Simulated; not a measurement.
# AlGe+ (singlet): correlated methods under varied settings at distance Ge1–Al2 = 4.216 Å

What do other methods and options give for AlGe+ (singlet) at this geometry, and how long do they take?

Computed with an electronic-structure code, Gaussian basis. Level: the settings change from run to run.

30 further runs of the same task are left out: 27 that didn't finish, 3 set aside as unsound or not needed.

### 1 What is computed

The geometry derives from a PBE0/def2-TZVP stationary point (not a proven minimum). One bond is set to the value named and the two fragments are kept rigid. No spin-orbit coupling is included. The filled d shell of Ge may be among the frozen orbitals whatever the setting's name suggests; the logs give the count.

2 atoms, charge 1, spin multiplicity 1.

Atoms are counted from 1 here; the program's logs count them from 0.

No contacts short enough for the rule that draws bonds.

### 2 CCSDT(Q) on RHF/STO-3G

in.yaml reads:

```yaml
crystal:
  periodic: [false, false, false]
  atoms:
    - {symbol: Ge, position_ang: [0.000000, 0.000000, 0.000000]}
    - {symbol: Al, position_ang: [0.000000, 0.000000, 4.216000]}
basis:
  gaussian: {orbitals: STO-3G}
total_charge: 1
magnetization: {spin_polarized: false}
correlation: {method: ccsdt_q, electrons: outside_noble_gas}
```

The run is started by

```console
dft run in.yaml --threads 1 --pin off --events-out ev --progress --plain --max-ram 2393MiB
```

The program printed (excerpt; [...] marks lines left out):

```text
Functional definition: HF
  name "HF"
  cite "Fock, Z. Phys. 61, 126 (1930) doi:10.1007/BF01340294"
  parent pbe
[...]
323 factors; integrals over basis functions are off by at most 3.6e-8 eV
[...]
mean field -62326.32044418 eV, -2290.4500300263 hartree, gradient 1.4e-6 eV, S^2 0.000000; 7 other end points of the search recorded, 0 dependent functions left out; unrestricted orbitals would lower it
determinant -62326.32044418 eV, -2290.4500300263 hartree, with singles and doubles -62328.25251454 eV, -2290.5210323023 hartree
determinant -62325.88900026 eV, -2290.4341747547 hartree, with singles and doubles -62327.98140516 eV, -2290.5110692165 hartree
determinant -62326.32044418 eV, -2290.4500300263 hartree, with singles and doubles -62328.27059056 eV, -2290.5216965838 hartree
determinant -62325.88900026 eV, -2290.4341747547 hartree, with no singles and doubles
[...]
unrestricted determinant -62327.54621280 eV, -2290.4950761924 hartree, S^2 0.9944
19 core orbitals not correlated: weight in the atoms' cores, before any rotation towards them, 0.998 or more for the frozen orbitals, at most 0.002 for the correlated occupied ones
reference -62326.32044418 eV, -2290.4500300263 hartree; 3, 3 occupied and 5, 5 virtual orbitals, 323 factors
second order -1.05848883 eV of doubles, -0.00000000 eV of singles
cycle   1  -1.50539765 eV  change   -4.5e-1 eV  update   8.3e-2
[...]
cycle  19  -1.95479777 eV  change   -2.4e-7 eV  update   5.6e-7
perturbative correction -0.01990807 eV, -0.0007316079 hartree
Total energy: -62328.29515001 eV, -2290.5225991272 hartree
```

It took 5.5 s on 1 thread of Intel Xeon at 2.50GHz, shared host.

From the report: correlation -1.9747 eV; T1 0.005; largest double amplitude 0.30.

### 3 CISD/cc-pVDZ

in.yaml reads:

```yaml
crystal:
  periodic: [false, false, false]
  atoms:
    - {symbol: Ge, position_ang: [0.000000, 0.000000, 0.000000]}
    - {symbol: Al, position_ang: [0.000000, 0.000000, 4.216000]}
basis:
  gaussian: {orbitals: cc-pVDZ}
total_charge: 1
correlation: {active_space: {ras: {orbitals: [3, 0, 23], electrons: 6, max_holes: 2, max_particles: 2}, fixed_orbitals: true}}
```

Launched as before.

The program printed (excerpt; [...] marks lines left out):

```text
Functional definition: HF
  name "HF"
  cite "Fock, Z. Phys. 61, 126 (1930) doi:10.1007/BF01340294"
  parent pbe
[...]
511 factors; integrals over basis functions are off by at most 3.3e-4 eV
[...]
mean field -63046.86924265 eV, -2316.9297099646 hartree, gradient 2.5e-6 eV, S^2 0.000000; 12 other end points of the search recorded, 0 dependent functions left out
reference -63046.86924265 eV, -2316.9297099646 hartree; 22, 22 occupied and 23, 23 virtual orbitals, 511 factors
state -63049.73941928 eV, -2317.0351870103 hartree
Total energy: -63049.73941928 eV, -2317.0351870103 hartree
```

It took 14 s on 1 thread of Intel Xeon at 2.50GHz, shared host.

From the report: 1,870 determinants.

### 4 CCSD(T) on RHF/6-31G*

in.yaml reads:

```yaml
crystal:
  periodic: [false, false, false]
  atoms:
    - {symbol: Ge, position_ang: [0.000000, 0.000000, 0.000000]}
    - {symbol: Al, position_ang: [0.000000, 0.000000, 4.216000]}
basis:
  gaussian: {orbitals: "6-31G*"}
total_charge: 1
magnetization: {spin_polarized: false}
correlation: {method: ccsd_t, electrons: outside_noble_gas}
```

Launched as before.

The program printed (excerpt; [...] marks lines left out):

```text
Functional definition: HF
  name "HF"
  cite "Fock, Z. Phys. 61, 126 (1930) doi:10.1007/BF01340294"
  parent pbe
[...]
475 factors; integrals over basis functions are off by at most 4.2e-4 eV
[...]
mean field -63039.49603834 eV, -2316.6587497038 hartree, gradient 7.7e-6 eV, S^2 0.000000; 9 other end points of the search recorded, 0 dependent functions left out; unrestricted orbitals would lower it
determinant -63039.49603834 eV, -2316.6587497038 hartree, with singles and doubles -63042.55952697 eV, -2316.7713308344 hartree
determinant -63038.61696765 eV, -2316.6264444518 hartree, with singles and doubles -63041.68525483 eV, -2316.7392019261 hartree
19 core orbitals not correlated: weight in the atoms' cores, before any rotation towards them, 1.000 or more for the frozen orbitals, at most 0.000 for the correlated occupied ones
reference -63039.49603834 eV, -2316.6587497038 hartree; 3, 3 occupied and 32, 32 virtual orbitals, 475 factors
second order -2.13861083 eV of doubles, -0.00000000 eV of singles
cycle   1  -3.05602265 eV  change   -2.6e-2 eV  update   2.3e-2
[...]
cycle  15  -3.08620093 eV  change    3.1e-7 eV  update   4.5e-6
perturbative correction -0.06582112 eV, -0.0024188817 hartree
Total energy: -63042.64806039 eV, -2316.7745843776 hartree
```

It took 12 s on 1 thread of Intel Xeon at 2.50GHz, shared host.

From the report: correlation -3.1520 eV; T1 0.022; largest double amplitude 0.11.

### 5 BCCD(T) on RHF/cc-pVDZ

in.yaml reads:

```yaml
crystal:
  periodic: [false, false, false]
  atoms:
    - {symbol: Ge, position_ang: [0.000000, 0.000000, 0.000000]}
    - {symbol: Al, position_ang: [0.000000, 0.000000, 4.216000]}
basis:
  gaussian: {orbitals: cc-pVDZ, fitting: {mean_field: def2-universal-jkfit}, point_charges: [{charge: -1.00, position_ang: [3.379, 0.523, 0.526]}]}
total_charge: 1
magnetization: {spin_polarized: false}
hamiltonian: {pseudopotentials: {relativity: none}}
correlation: {method: bccd_t, electrons: outside_noble_gas}
```

Same command.

The program printed (excerpt; [...] marks lines left out):

```text
Functional definition: HF
  name "HF"
  cite "Fock, Z. Phys. 61, 126 (1930) doi:10.1007/BF01340294"
  parent pbe
[...]
394 factors; integrals over basis functions are off by at most 5.1e-2 eV
[...]
mean field -63050.53161742 eV, -2317.0642997550 hartree, gradient 5.7e-7 eV, S^2 0.000000; 4 other end points of the search recorded, 0 dependent functions left out; unrestricted orbitals would lower it
[...]
determinant -63050.53161742 eV, -2317.0642997550 hartree, with singles and doubles -63053.72336118 eV, -2317.1815941745 hartree
determinant -63049.46546851 eV, -2317.0251195051 hartree, with singles and doubles -63052.73848305 eV, -2317.1454005711 hartree
determinant -63048.47370009 eV, -2316.9886726881 hartree, with singles and doubles -63052.03920715 eV, -2317.1197026557 hartree
19 core orbitals not correlated: weight in the atoms' cores, before any rotation towards them, 1.000 or more for the frozen orbitals, at most 0.000 for the correlated occupied ones
reference -63050.53161742 eV, -2317.0642997550 hartree; 3, 3 occupied and 23, 23 virtual orbitals, 394 factors
second order -2.20362814 eV of doubles, -0.00000000 eV of singles
cycle   1  -3.20103053 eV  change   -9.3e-3 eV  update   2.6e-2
[...]
cycle  16  -3.18856174 eV  change   -6.3e-7 eV  update   4.2e-6
perturbative correction -0.10333463 eV, -0.0037974777 hartree
Total energy: -63053.82351380 eV, -2317.1852747154 hartree
```

Wall time 8.5 s (1 thread of Intel Xeon at 2.50GHz, shared host).

From the report: correlation -3.2919 eV; largest double amplitude 0.13.

### 6 CCSD/cc-pVTZ

in.yaml reads:

```yaml
crystal:
  periodic: [false, false, false]
  atoms:
    - {symbol: Ge, position_ang: [0.000000, 0.000000, 0.000000]}
    - {symbol: Al, position_ang: [0.000000, 0.000000, 4.216000]}
basis:
  gaussian: {orbitals: cc-pVTZ}
total_charge: 1
magnetization: {spin_polarized: false}
hamiltonian: {xc: {name: r2SCAN}}
correlation: {method: ccsd, electrons: outside_noble_gas, diis_vectors: 2}
```

Launched as before.

The program printed (excerpt; [...] marks lines left out):

```text
Functional definition: r2SCAN
  name "r2SCAN"
  cite "Furness, Kaplan, Ning, Perdew & Sun, J. Phys. Chem. Lett. 11, 8208 (2020) doi:10.1021/acs.jpclett.0c02405"
  cite "Furness, Kaplan, Ning, Perdew & Sun, J. Phys. Chem. Lett. 11, 9248 (2020) doi:10.1021/acs.jpclett.0c03077"
  parent r2scan
[...]
500 factors; integrals over basis functions are off by at most 1.0e-3 eV
[...]
mean field -63104.45723688 eV, -2319.0460297179 hartree, gradient 2.4e-6 eV, S^2 0.000000; 8 other end points of the search recorded, 0 dependent functions left out; unrestricted orbitals would lower it
[...]
unrestricted determinant -63049.76395370 eV, -2317.0360886335 hartree, S^2 1.0399
19 core orbitals not correlated: weight in the atoms' cores, before any rotation towards them, 1.000 or more for the frozen orbitals, at most 0.000 for the correlated occupied ones
reference -63048.32469952 eV, -2316.9831970179 hartree; 3, 3 occupied and 55, 55 virtual orbitals, 500 factors
second order -2.78949409 eV of doubles, -0.22999935 eV of singles
cycle   1  -3.41929209 eV  change   -4.1e-1 eV  update   1.0e-1
[...]
cycle  24  -3.80569760 eV  change   -2.9e-6 eV  update   2.0e-6
Total energy: -63052.13039712 eV, -2317.1230538250 hartree
```

It took 45 s on 1 thread of Intel Xeon at 2.50GHz, shared host.

From the report: correlation -3.8057 eV; T1 0.044; largest double amplitude 0.15. The orbitals are Kohn-Sham ones, so correlation energy and T1 don't compare with those on Hartree-Fock orbitals.

### 7 CCSD(T) on RHF/6-31G*

in.yaml reads:

```yaml
crystal:
  periodic: [false, false, false]
  atoms:
    - {symbol: Ge, position_ang: [0.000000, 0.000000, 0.000000]}
    - {symbol: Al, position_ang: [0.000000, 0.000000, 4.216000]}
basis:
  gaussian: {orbitals: "6-31G*"}
total_charge: 1
magnetization: {spin_polarized: false}
correlation: {method: ccsd_t, electrons: outside_noble_gas}
scf: {lower_state_search: light}
output: {forces: true}
```

Same command.

The program printed (excerpt; [...] marks lines left out):

```text
Functional definition: HF
  name "HF"
  cite "Fock, Z. Phys. 61, 126 (1930) doi:10.1007/BF01340294"
  parent pbe
[...]
475 factors; integrals over basis functions are off by at most 4.2e-4 eV
[...]
mean field -63039.49603834 eV, -2316.6587497038 hartree, gradient 7.7e-6 eV, S^2 0.000000; 9 other end points of the search recorded, 0 dependent functions left out; unrestricted orbitals would lower it
determinant -63039.49603834 eV, -2316.6587497038 hartree, with singles and doubles -63042.55952697 eV, -2316.7713308344 hartree
determinant -63038.61696765 eV, -2316.6264444518 hartree, with singles and doubles -63041.68525483 eV, -2316.7392019261 hartree
19 core orbitals not correlated: weight in the atoms' cores, before any rotation towards them, 1.000 or more for the frozen orbitals, at most 0.000 for the correlated occupied ones
reference -63039.49603834 eV, -2316.6587497038 hartree; 3, 3 occupied and 32, 32 virtual orbitals, 475 factors
second order -2.13861083 eV of doubles, -0.00000000 eV of singles
cycle   1  -3.05602266 eV  change   -2.6e-2 eV  update   2.3e-2
[...]
cycle  19  -3.08620210 eV  change    1.9e-7 eV  update   3.7e-7
perturbative correction -0.06582054 eV, -0.0024188604 hartree
[...]
Total energy: -63042.64806098 eV, -2316.7745843995 hartree
Atom 0 at     0.000000     0.000000     0.000000 Å, force    -0.000000    -0.000000     0.522930 eV/Å
Atom 1 at     0.000000     0.000000     4.216000 Å, force    -0.000000     0.000000    -0.522930 eV/Å
Dipole moment:    -0.000000     0.000000     1.629430 e Å
```

Wall time 14 s (1 thread of Intel Xeon at 2.50GHz, shared host).

From the report: correlation -3.1520 eV; T1 0.022; largest double amplitude 0.11.

### 8 CISD/cc-pVTZ

in.yaml reads:

```yaml
crystal:
  periodic: [false, false, false]
  atoms:
    - {symbol: Ge, position_ang: [0.000000, 0.000000, 0.000000]}
    - {symbol: Al, position_ang: [0.000000, 0.000000, 4.216000]}
basis:
  gaussian: {orbitals: cc-pVTZ}
total_charge: 1
correlation: {active_space: {ras: {orbitals: [3, 0, 55], electrons: 6, max_holes: 2, max_particles: 2}, fixed_orbitals: true}}
accuracy: high
output: {forces: true}
```

The command is unchanged.

The program printed (excerpt; [...] marks lines left out):

```text
Functional definition: HF
  name "HF"
  cite "Fock, Z. Phys. 61, 126 (1930) doi:10.1007/BF01340294"
  parent pbe
[...]
955 factors; integrals over basis functions are off by at most 4.1e-9 eV
[...]
mean field -63048.91982452 eV, -2317.0050674582 hartree, gradient 1.4e-8 eV, S^2 0.000000; 10 other end points of the search recorded, 0 dependent functions left out
reference -63048.91982452 eV, -2317.0050674582 hartree; 22, 22 occupied and 55, 55 virtual orbitals, 955 factors
state -63052.13669574 eV, -2317.1232852951 hartree
[...]
Total energy: -63052.13669574 eV, -2317.1232852951 hartree
Atom 0 at     0.000000     0.000000     0.000000 Å, force     0.000000    -0.000000     0.594357 eV/Å
Atom 1 at     0.000000     0.000000     4.216000 Å, force    -0.000000     0.000000    -0.594357 eV/Å
Dipole moment:     0.000000    -0.000000     1.688418 e Å
```

It took 34 s on 1 thread of Intel Xeon at 2.50GHz, shared host; peak memory 0.4 GiB.

From the report: 10,390 determinants.

### 9 CASSCF(4,2)/cc-pVDZ

in.yaml reads:

```yaml
crystal:
  periodic: [false, false, false]
  atoms:
    - {symbol: Ge, position_ang: [0.000000, 0.000000, 0.000000]}
    - {symbol: Al, position_ang: [0.000000, 0.000000, 4.216000]}
basis:
  gaussian: {orbitals: cc-pVDZ}
total_charge: 1
correlation: {active_space: {window: {electrons: 4, orbitals: 2}}}
accuracy: high
```

The command is unchanged.

The program printed:

```text
Functional definition: HF
  name "HF"
  cite "Fock, Z. Phys. 61, 126 (1930) doi:10.1007/BF01340294"
  parent pbe
  exchange = exact_x
  correlation = 0
812 factors; integrals over basis functions are off by at most 4.4e-9 eV
mean field evaluation 1: about -63046.7100 eV, gradient 5.1e0 eV
mean field evaluation 2: about -63046.7184 eV, gradient 5.1e0 eV
mean field evaluation 4: about -63046.8673 eV, gradient 3.9e-1 eV
mean field evaluation 8: about -63046.8692 eV, gradient 4.8e-4 eV
mean field evaluation 16: about -63032.7319 eV, gradient 9.5e0 eV
mean field evaluation 32: about -63045.9547 eV, gradient 4.1e-1 eV
mean field evaluation 64: about -63046.8630 eV, gradient 1.2e0 eV
mean field evaluation 96: about -63045.9559 eV, gradient 3.4e-4 eV
mean field -63046.86924310 eV, -2316.9297099812 hartree, gradient 6.7e-8 eV, S^2 0.000000; 10 other end points of the search recorded, 0 dependent functions left out
reference -63046.86924310 eV, -2316.9297099812 hartree; 22, 22 occupied and 23, 23 virtual orbitals, 812 factors
state -63046.86924310 eV, -2316.9297099812 hartree
Total energy: -63046.86924310 eV, -2316.9297099812 hartree
```

Run time: 40 s. Hardware: 1 thread of Intel Xeon at 2.50GHz, shared host.

From the report: 1 determinant; active occupations 2.00, 2.00. With so small a space the active step adds no correlation: the energy is the mean field's.

### 10 CCSDT(Q)/B/6-31G

in.yaml reads:

```yaml
crystal:
  periodic: [false, false, false]
  atoms:
    - {symbol: Ge, position_ang: [0.000000, 0.000000, 0.000000]}
    - {symbol: Al, position_ang: [0.000000, 0.000000, 4.216000]}
basis:
  gaussian: {orbitals: 6-31G}
total_charge: 1
magnetization: {spin_polarized: false}
hamiltonian: {xc: {name: PBE0}}
correlation: {method: ccsdt_q_b, electrons: outside_noble_gas}
```

Same command.

The program printed (excerpt; [...] marks lines left out):

```text
Functional definition: PBE0
  name "PBE0"
  cite "Adamo & Barone, J. Chem. Phys. 110, 6158 (1999) doi:10.1063/1.478522"
  cite "Perdew, Burke & Ernzerhof, Phys. Rev. Lett. 77, 3865 (1996) doi:10.1103/PhysRevLett.77.3865"
  parent pbe
[...]
652 factors; integrals over basis functions are off by at most 8.0e-8 eV
[...]
mean field -63084.59259406 eV, -2318.3160175591 hartree, gradient 7.1e-6 eV, S^2 0.000000; 2 other end points of the search recorded, 0 dependent functions left out; unrestricted orbitals would lower it
[...]
19 core orbitals not correlated: weight in the atoms' cores, before any rotation towards them, 1.000 or more for the frozen orbitals, at most 0.000 for the correlated occupied ones
reference -63037.95971832 eV, -2316.6022909844 hartree; 3, 3 occupied and 20, 20 virtual orbitals, 652 factors
second order -1.48707193 eV of doubles, -0.15145686 eV of singles
cycle   1  -2.03900754 eV  change   -4.1e-1 eV  update   1.0e-1
[...]
cycle  21  -2.42516731 eV  change   -3.6e-7 eV  update   4.1e-7
perturbative correction -0.00760667 eV, -0.0002795401 hartree
Total energy: -63040.39249230 eV, -2316.6916937792 hartree
```

It took 8.5 s on 1 thread of Intel Xeon at 2.50GHz, shared host.

From the report: correlation -2.4328 eV; T1 0.027; largest double amplitude 0.15. The orbitals are Kohn-Sham ones, so correlation energy and T1 don't compare with those on Hartree-Fock orbitals.

### 11 The runs in one table

```tsv
level	correlated	functions	energy (eV)	time
CCSDT(Q) on RHF/STO-3G	outside noble gas	27	-62328.2952	5.5 s
CISD/cc-pVDZ	outside noble gas	45	-63049.7394	14 s
CCSD(T) on RHF/6-31G*	outside noble gas	54	-63042.6481	12 s
BCCD(T) on RHF/cc-pVDZ (beside a point charge)	outside noble gas	45	-63053.8235	8.5 s
CCSD/cc-pVTZ (on r2SCAN orbitals)	outside noble gas	77	-63052.1304	45 s
CCSD(T) on RHF/6-31G*	outside noble gas	54	-63042.6481	14 s
CISD/cc-pVTZ	outside noble gas	77	-63052.1367	34 s
CASSCF(4,2)/cc-pVDZ		45	-63046.8692	40 s
CCSDT(Q)/B/6-31G (on PBE0 orbitals)	outside noble gas	42	-63040.3925	8.5 s
```

### 12 Outcome

| quantity | value |
| --- | --- |
| runs | 9 |
| quickest | CCSDT(Q) on RHF/STO-3G, 5.5 s |
| slowest | CCSD/cc-pVTZ (on r2SCAN orbitals), 45 s |

In words: Total energies in different bases, with other cores or another treatment of relativity can't be set against each other. CCSD/cc-pVTZ (on r2SCAN orbitals) took 8 times as long as CCSDT(Q) on RHF/STO-3G; the jobs differ in more than the method.
